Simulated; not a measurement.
# Ga3Se (Pm-3m): notebook

One crystal, Ga3Se, is run at these levels: LDA; tasks: single point, equation of state.

All numbers are computed with an electronic-structure code; they aren't measurements. Logs are shortened: lines on timing, memory, paths and dates and some standing lists are left out, and cuts for length are marked.

### 1 The crystal as given

Symmetry: Pm-3m, No. 221, cubic system. The conventional cell has a = 4.432 Å, b = 4.432 Å, c = 4.432 Å, α = 90.00°, β = 90.00°, γ = 90.00°. Around Se (site symmetry m-3m) lie 12 Ga at 3.13 Å. Ga (site symmetry 4/mmm) is surrounded by 4 Se at 3.13 Å and 8 Ga at 3.13 Å.

The cell comes from a database or a generator and needn't be the stable form of this composition.

### 2 Single point, LDA, 20.46 Å³/atom (volume scaled by 0.94)

Input file input.yaml:

```yaml
crystal:
  lattice:
    - [4.3419811414, 0.0, 0.0]
    - [0.0, 4.3419811414, 0.0]
    - [0.0, 0.0, 4.3419811414]
  atoms:
    - { symbol: Se, position: [0.0, 0.0, 0.0] }
    - { symbol: Ga, position: [0.5, 0.5, 0.0] }
    - { symbol: Ga, position: [0.5, 0.0, 0.5] }
    - { symbol: Ga, position: [0.0, 0.5, 0.5] }
kpoints:
  mp_grid: { grid: [6, 6, 6] }
scf:
  occupations: { method: fermi_dirac, width: 0.05 }
hamiltonian:
  xc: lda
  pseudopotentials: { kind: all_electron, lapw: { basis_error: 0.002 } }
output:
  forces: true
  stress: true
  eigenvalues: true
```

Potentials or basis: all-electron LAPW, scalar-relativistic.

Launch:

```
dft run input.yaml --threads 2 --pin off --max-ram 8192MiB --backend cpu --events-out ev --progress --plain --runs-dir out
```

Log:

```text
Warning: RAYON_NUM_THREADS=2 ignored (pool sized by the plan → 2); use --threads N
LAPW: plane waves up to 6.625 Å⁻¹, error target 2.0e-3 eV per atom; small_component_spin mean_spin; Ga in spheres of 1.535 Å, 21 of its electrons in bands, Dirac shells []; Se in spheres of 1.535 Å, 24 of its electrons in bands, Dirac shells [] (how accurate: hamiltonian.pseudopotentials.lapw.basis_error, Limitations)
Engine: dft, aarch64-unknown-linux-gnu
Pseudopotentials: kind: all_electron
Pseudopotential: Se, LAPW, valence charge 24, lapw/all_electron/scalar/gaussian/Se, Koelling and Harmon's equation, gaussian nucleus
Pseudopotential: Ga, LAPW, valence charge 21, lapw/all_electron/scalar/gaussian/Ga, Koelling and Harmon's equation, gaussian nucleus
Functional definition: SPW92
  exchange = slater_x
  correlation = pw_c
Crystal: 4 atoms, lattice volume = 81.859 Å³
Basis set: ecut = 167.2213804952573 eV, 389 PW (Γ), exchange–correlation at level 2
Bands: 53, of which v1, the nominal top of the filled ones, is band 44 counted from 1 (43 counted from 0)
Symmetry: 48 space group operations
Space group: Pm-3m (ITA 221), of the structure as read, at distance tolerance 4.3e-5 Å
k-points: 20 of 216
Non-local potential: Se, projectors of the file, none
Non-local potential: Ga, projectors of the file, none
Initial density: superposition of atomic densities (chi_scale 0.1, normalization cell, long waves kept (reshape's long-wave potential 0.02 eV rms))
Initial wavefunctions: plane waves of lowest kinetic energy (no species holds an atomic orbital)
Functional: x = slater, c = lda
iter 1 solved again at ethr=2.44e-4 eV; its pass at ethr=1.00e-1 eV (dr2=2.12e-1 eV) is discarded
SCF iter   1: F=—  HF=-224511.835497 eV  |F-HF|=—  |Δ(HF+E_count)|=         —  Δρ=1.11e-2  dr2=2.13e-1  ethr=2.44e-4  ⟨swp⟩=2.8  Hψ=6710  notcnv=0
preconditioner: auto → Resta (q_TF=auto, 2.756 Å⁻¹)  ε∞=3.9  [insulator: Δε(μ)=0.184 eV  Ē_g=16.148 eV  σ=0.050 eV  W_gap=0.71  n_scr=26 (ndim 8)  ℏωp=27.5 eV  f_vac=0.000  D(μ)=0.94/eV (n_scr^D=0)  ε∞_Penn≈3.9]
iter 2 solved again at ethr=2.23e-5 eV; its pass at ethr=2.44e-4 eV (dr2=1.94e-2 eV) is discarded
SCF iter   2: F=—  HF=-224511.715879 eV  |F-HF|=—  |Δ(HF+E_count)|=   1.20e-1  Δρ=3.83e-3  dr2=1.94e-2  ethr=2.23e-5  ⟨swp⟩=2.0  Hψ=5520  notcnv=0
SCF iter   3: F=—  HF=-224511.702385 eV  |F-HF|=—  |Δ(HF+E_count)|=   1.35e-2  Δρ=3.18e-3  dr2=1.57e-2  ethr=2.23e-5  ⟨swp⟩=2.0  Hψ=3197  notcnv=0
SCF iter   4: F=—  HF=-224511.698231 eV  |F-HF|=—  |Δ(HF+E_count)|=   4.15e-3  Δρ=1.58e-3  dr2=4.01e-3  ethr=1.80e-5  ⟨swp⟩=2.0  Hψ=3197  notcnv=0
SCF iter   5: F=—  HF=-224511.697445 eV  |F-HF|=—  |Δ(HF+E_count)|=   7.87e-4  Δρ=4.25e-4  dr2=2.59e-4  ethr=4.61e-6  ⟨swp⟩=2.0  Hψ=3197  notcnv=0
SCF iter   6: F=—  HF=-224511.697437 eV  |F-HF|=—  |Δ(HF+E_count)|=   7.05e-6  Δρ=1.10e-4  dr2=2.01e-5  ethr=2.98e-7  ⟨swp⟩=2.0  Hψ=3198  notcnv=0
SCF iter   7: F=—  HF=-224511.697424 eV  |F-HF|=—  |Δ(HF+E_count)|=   1.36e-5  Δρ=4.81e-5  dr2=1.68e-6  ethr=2.31e-8  ⟨swp⟩=2.0  Hψ=3197  notcnv=0
SCF iter   8: F=—  HF=-224511.697424 eV  |F-HF|=—  |Δ(HF+E_count)|=   2.53e-7  Δρ=1.14e-5  dr2=1.55e-7  ethr=1.93e-9  ⟨swp⟩=2.0  Hψ=3197  notcnv=0
SCF iter   9: F=-224511.697424 eV  HF=-224511.697424 eV  |F-HF|=6.69e-10  |Δ(HF+E_count)|=   2.27e-9  Δρ=1.53e-6  dr2=2.96e-9  ethr=1.78e-10  ⟨swp⟩=2.0  Hψ=3198  notcnv=0
SCF 1 converged in 9 iterations: F = -224511.697424 eV  dr2 = 2.96e-9
SCF converged after 9 iterations
Free energy (F): -224511.697424 eV
Harris-Foulkes:  -224511.697424 eV  (|F-HF|=6.69e-10)
Internal energy: -224511.688134 eV  (E = F + TS)
E sigma→0 (E₀):  -224511.692779 eV
Entropy (-TS):   -0.009291 eV (-2.323 meV/atom)
Fermi energy:    10.710595 eV
--- Per-component energies (eV) ---
  E_band       = -3925.739135
  E_kinetic    = 229103.600083
  E_xc         = -8252.299665
  E_electrostatic = -445362.988552  (all electrons and nuclei)
  E_smearing   = -0.009291  (= −TS)
  E_closure    = 0.000000  (closes the sum)
  E_atoms      = -224496.769797  (free atoms, spherical and without spin; not in F)
  Σ components = -224511.697424   (vs F -224511.697424, Δ=0.00e0)
  Basis errors (estimates in eV, not in F): energy 3.6e-4 per atom: plane waves 3.4e-4 (1.8e-4 summed), levels above the bands 3.8e-66, relativity 7.5e-10, radial functions 1.6e-5, core shells 1.2e-10; eigenvalues (radial functions only) 4.8e-5; not estimated: angular momenta, meshes, grids; target (lapw.basis_error) 2.0e-3; muffin-tin radii Ga 1.535 Å, Se 1.535 Å
--- Forces (eV/Å), atoms counted from 1 ---
  atom   1  Se    -0.00000000     0.00000000     0.00000000
  atom   2  Ga    -0.00000000     0.00000000     0.00000000
  atom   3  Ga    -0.00000000     0.00000000    -0.00000000
  atom   4  Ga     0.00000000     0.00000000    -0.00000000
  max |Σ_I F_I| component: 2.14e-31 eV/Å
--- Stress (GPa, compression-positive) ---
       -2.742034       0.000000       0.000000
        0.000000      -2.742034       0.000000
        0.000000       0.000000      -2.742034
  P = ⅓ Tr σ = -2.7420 GPa (-27.420 kbar)
--- Band table (eV; the first three rows and the last of 20) ---
  k-point 0: bands = ["-196.5711", "-136.6075", "-136.6075", "-136.6075", "-132.1838", "-132.1837", "-132.1837", "-83.4141", "-83.4141", "-83.4141", "-83.4139", "-83.4139", "-83.4139", "-83.3909", "-83.3909", "-83.3909", "-37.3586", "-37.3586", "-37.3586", "-37.3586", "-37.3586", "-4.4076", "-4.3665", "-4.3665", "-4.3665", "-4.3031", "-4.3031", "-4.2114", "-4.2114", "-4.2114", "-4.1423", "-4.1423", "-4.1240", "-4.0804", "-4.0804", "-4.0804", "-3.0957", "3.0830", "6.7738", "6.7738", "6.7738", "7.8771", "7.8771", "12.4073", "12.4073", "12.4073", "15.2285", "15.2285", "15.2285", "16.9727", "18.0698", "18.0698", "18.0698"]
  k-point 1: bands = ["-196.5711", "-136.6075", "-136.6075", "-136.6075", "-132.1838", "-132.1837", "-132.1837", "-83.4141", "-83.4141", "-83.4141", "-83.4139", "-83.4139", "-83.4139", "-83.3909", "-83.3909", "-83.3909", "-37.3586", "-37.3586", "-37.3586", "-37.3586", "-37.3586", "-4.3856", "-4.3628", "-4.3506", "-4.3506", "-4.3007", "-4.2914", "-4.2149", "-4.2132", "-4.2132", "-4.1533", "-4.1421", "-4.1329", "-4.1004", "-4.1004", "-4.0804", "-3.0050", "2.8167", "5.8666", "6.9602", "6.9602", "8.0225", "9.2947", "11.9972", "12.0225", "12.0225", "13.9830", "14.7174", "14.7174", "17.7501", "18.2545", "18.5126", "19.2155"]
  k-point 2: bands = ["-196.5711", "-136.6075", "-136.6075", "-136.6075", "-132.1838", "-132.1837", "-132.1837", "-83.4141", "-83.4140", "-83.4140", "-83.4140", "-83.4140", "-83.4139", "-83.3909", "-83.3909", "-83.3909", "-37.3586", "-37.3586", "-37.3586", "-37.3586", "-37.3586", "-4.3548", "-4.3331", "-4.3077", "-4.3077", "-4.2938", "-4.2623", "-4.2226", "-4.2174", "-4.2174", "-4.1880", "-4.1569", "-4.1513", "-4.1513", "-4.1408", "-4.0804", "-2.7956", "2.1807", "5.4142", "7.4402", "7.4402", "8.3884", "9.8984", "10.9894", "10.9894", "12.4661", "12.9152", "14.7594", "14.7594", "17.4632", "17.9042", "17.9042", "18.7843"]
  k-point 19: bands = ["-196.5711", "-136.6075", "-136.6075", "-136.6075", "-132.1837", "-132.1837", "-132.1837", "-83.4146", "-83.4146", "-83.4146", "-83.4134", "-83.4134", "-83.4134", "-83.3922", "-83.3903", "-83.3903", "-37.3587", "-37.3587", "-37.3587", "-37.3585", "-37.3585", "-4.4694", "-4.3078", "-4.3078", "-4.3078", "-4.2903", "-4.2903", "-4.2903", "-4.1883", "-4.1883", "-4.1729", "-4.1729", "-4.1729", "-4.1084", "-4.1084", "-4.1084", "-1.9481", "5.5212", "5.5212", "5.5212", "5.5523", "5.5523", "5.5523", "7.0227", "14.9401", "14.9401", "14.9401", "19.6241", "19.6241", "19.6304", "19.6304", "19.6304", "20.6590"]
```

Run time: 7.6 s. Hardware: 2 threads of Arm Neoverse V1, shared host; peak memory 0.3 GiB.

Results:

```yaml
Free_energy: -224511.6974 eV
Pressure: -2.7 GPa
Band_gap_on_the_k_mesh: none (metal or under the smearing width)
```

### 3 Single point, LDA, 20.90 Å³/atom (volume scaled by 0.96)

input.yaml: that of step 2 with these lines changed.

```diff
@@ -2,5 +2,5 @@
   lattice:
-    - [4.3419811414, 0.0, 0.0]
-    - [0.0, 4.3419811414, 0.0]
-    - [0.0, 0.0, 4.3419811414]
+    - [4.3725594808, 0.0, 0.0]
+    - [0.0, 4.3725594808, 0.0]
+    - [0.0, 0.0, 4.3725594808]
   atoms:
```

Potentials or basis: all-electron LAPW, scalar-relativistic.

Launch:

```
dft run input.yaml --threads 2 --pin off --max-ram 8192MiB --backend cpu --events-out ev --progress --plain --runs-dir out
```

Wall time 7.6 s (2 threads of Arm Neoverse V1, shared host); peak memory 0.31 GiB.

The run converged. Its results:

* Free energy: -224511.6630 eV
* Pressure: -3.6 GPa
* Band gap on the k mesh: none (metal or under the smearing width)

### 4 Single point, LDA, 21.34 Å³/atom (volume scaled by 0.98)

input.yaml: that of step 3 with these lines changed.

```diff
@@ -2,5 +2,5 @@
   lattice:
-    - [4.3725594808, 0.0, 0.0]
-    - [0.0, 4.3725594808, 0.0]
-    - [0.0, 0.0, 4.3725594808]
+    - [4.4027160164, 0.0, 0.0]
+    - [0.0, 4.4027160164, 0.0]
+    - [0.0, 0.0, 4.4027160164]
   atoms:
```

Launch:

```
dft run input.yaml --threads 2 --pin off --max-ram 8192MiB --backend cpu --events-out ev --progress --plain --runs-dir out
```

Run time: 7.5 s. Hardware: 2 threads of Arm Neoverse V1, shared host; peak memory 0.3 GiB.

The run converged. Its results:

```yaml
Free_energy: -224511.6201 eV
Pressure: -4.3 GPa
Band_gap_on_the_k_mesh: none (metal or under the smearing width)
```

### 5 Single point, LDA, 21.77 Å³/atom

input.yaml: that of step 4 with these lines changed.

```diff
@@ -2,5 +2,5 @@
   lattice:
-    - [4.4027160164, 0.0, 0.0]
-    - [0.0, 4.4027160164, 0.0]
-    - [0.0, 0.0, 4.4027160164]
+    - [4.432465, 0.0, 0.0]
+    - [0.0, 4.432465, 0.0]
+    - [0.0, 0.0, 4.432465]
   atoms:
```

Launch:

```
dft run input.yaml --threads 2 --pin off --max-ram 8192MiB --backend cpu --events-out ev --progress --plain --runs-dir out
```

It took 7.6 s on 2 threads of Arm Neoverse V1, shared host; peak memory 0.3 GiB.

It converged, with:

```
Free energy            : -224511.5698 eV
Pressure               : -4.9 GPa
Band gap on the k mesh : none (metal or under the smearing width)
```

### 6 Single point, LDA, 22.21 Å³/atom (volume scaled by 1.02)

input.yaml: that of step 5 with these lines changed.

```diff
@@ -2,5 +2,5 @@
   lattice:
-    - [4.432465, 0.0, 0.0]
-    - [0.0, 4.432465, 0.0]
-    - [0.0, 0.0, 4.432465]
+    - [4.4618199283, 0.0, 0.0]
+    - [0.0, 4.4618199283, 0.0]
+    - [0.0, 0.0, 4.4618199283]
   atoms:
```

Potentials or basis: all-electron LAPW, scalar-relativistic.

Launch:

```
dft run input.yaml --threads 2 --pin off --max-ram 8192MiB --backend cpu --events-out ev --progress --plain --runs-dir out
```

It took 7.5 s on 2 threads of Arm Neoverse V1, shared host; peak memory 0.3 GiB.

It converged, with:

- Free energy: -224511.5132 eV
- Pressure: -5.5 GPa
- Band gap on the k mesh: none (metal or under the smearing width)

### 7 Single point, LDA, 22.64 Å³/atom (volume scaled by 1.04)

input.yaml: that of step 6 with these lines changed.

```diff
@@ -2,5 +2,5 @@
   lattice:
-    - [4.4618199283, 0.0, 0.0]
-    - [0.0, 4.4618199283, 0.0]
-    - [0.0, 0.0, 4.4618199283]
+    - [4.4907935969, 0.0, 0.0]
+    - [0.0, 4.4907935969, 0.0]
+    - [0.0, 0.0, 4.4907935969]
   atoms:
```

Launch:

```
dft run input.yaml --threads 2 --pin off --max-ram 8192MiB --backend cpu --events-out ev --progress --plain --runs-dir out
```

Wall time 7.5 s (2 threads of Arm Neoverse V1, shared host); peak memory 0.3 GiB.

Results (log left out):

| Item | Value |
| --- | --- |
| Free energy | -224511.4511 eV |
| Pressure | -5.9 GPa |
| Band gap on the k mesh | none (metal or under the smearing width) |

### 8 Single point, LDA, 23.08 Å³/atom (volume scaled by 1.06)

input.yaml: that of step 7 with these lines changed.

```diff
@@ -2,5 +2,5 @@
   lattice:
-    - [4.4907935969, 0.0, 0.0]
-    - [0.0, 4.4907935969, 0.0]
-    - [0.0, 0.0, 4.4907935969]
+    - [4.5193981489, 0.0, 0.0]
+    - [0.0, 4.5193981489, 0.0]
+    - [0.0, 0.0, 4.5193981489]
   atoms:
```

Launch:

```
dft run input.yaml --threads 2 --pin off --max-ram 8192MiB --backend cpu --events-out ev --progress --plain --runs-dir out
```

Wall time 7.1 s (2 threads of Arm Neoverse V1, shared host); peak memory 0.3 GiB.

It converged, with:

- Free energy: -224511.3844 eV
- Pressure: -6.4 GPa
- Band gap on the k mesh: none (metal or under the smearing width)

### 9 Equation of state, LDA

Potentials or basis: all-electron LAPW, scalar-relativistic.

This step only gathers the single runs of the series.

Results:

| Quantity | Value |
| --- | --- |
| Equilibrium volume | 19.36 Å³/atom (rough: see the caveat) |
| Bulk modulus | 57 GPa (rough) |

Energy against volume, from the lowest point:
| volume (Å³/atom) | energy (meV/atom) |
| --- | --- |
| 20.465 | 0.00 |
| 20.900 | 8.61 |
| 21.335 | 19.34 |
| 21.771 | 31.90 |
| 22.206 | 46.05 |
| 22.642 | 61.58 |
| 23.077 | 78.26 |

Caveat: the minimum lies near or beyond the end of the volumes run.
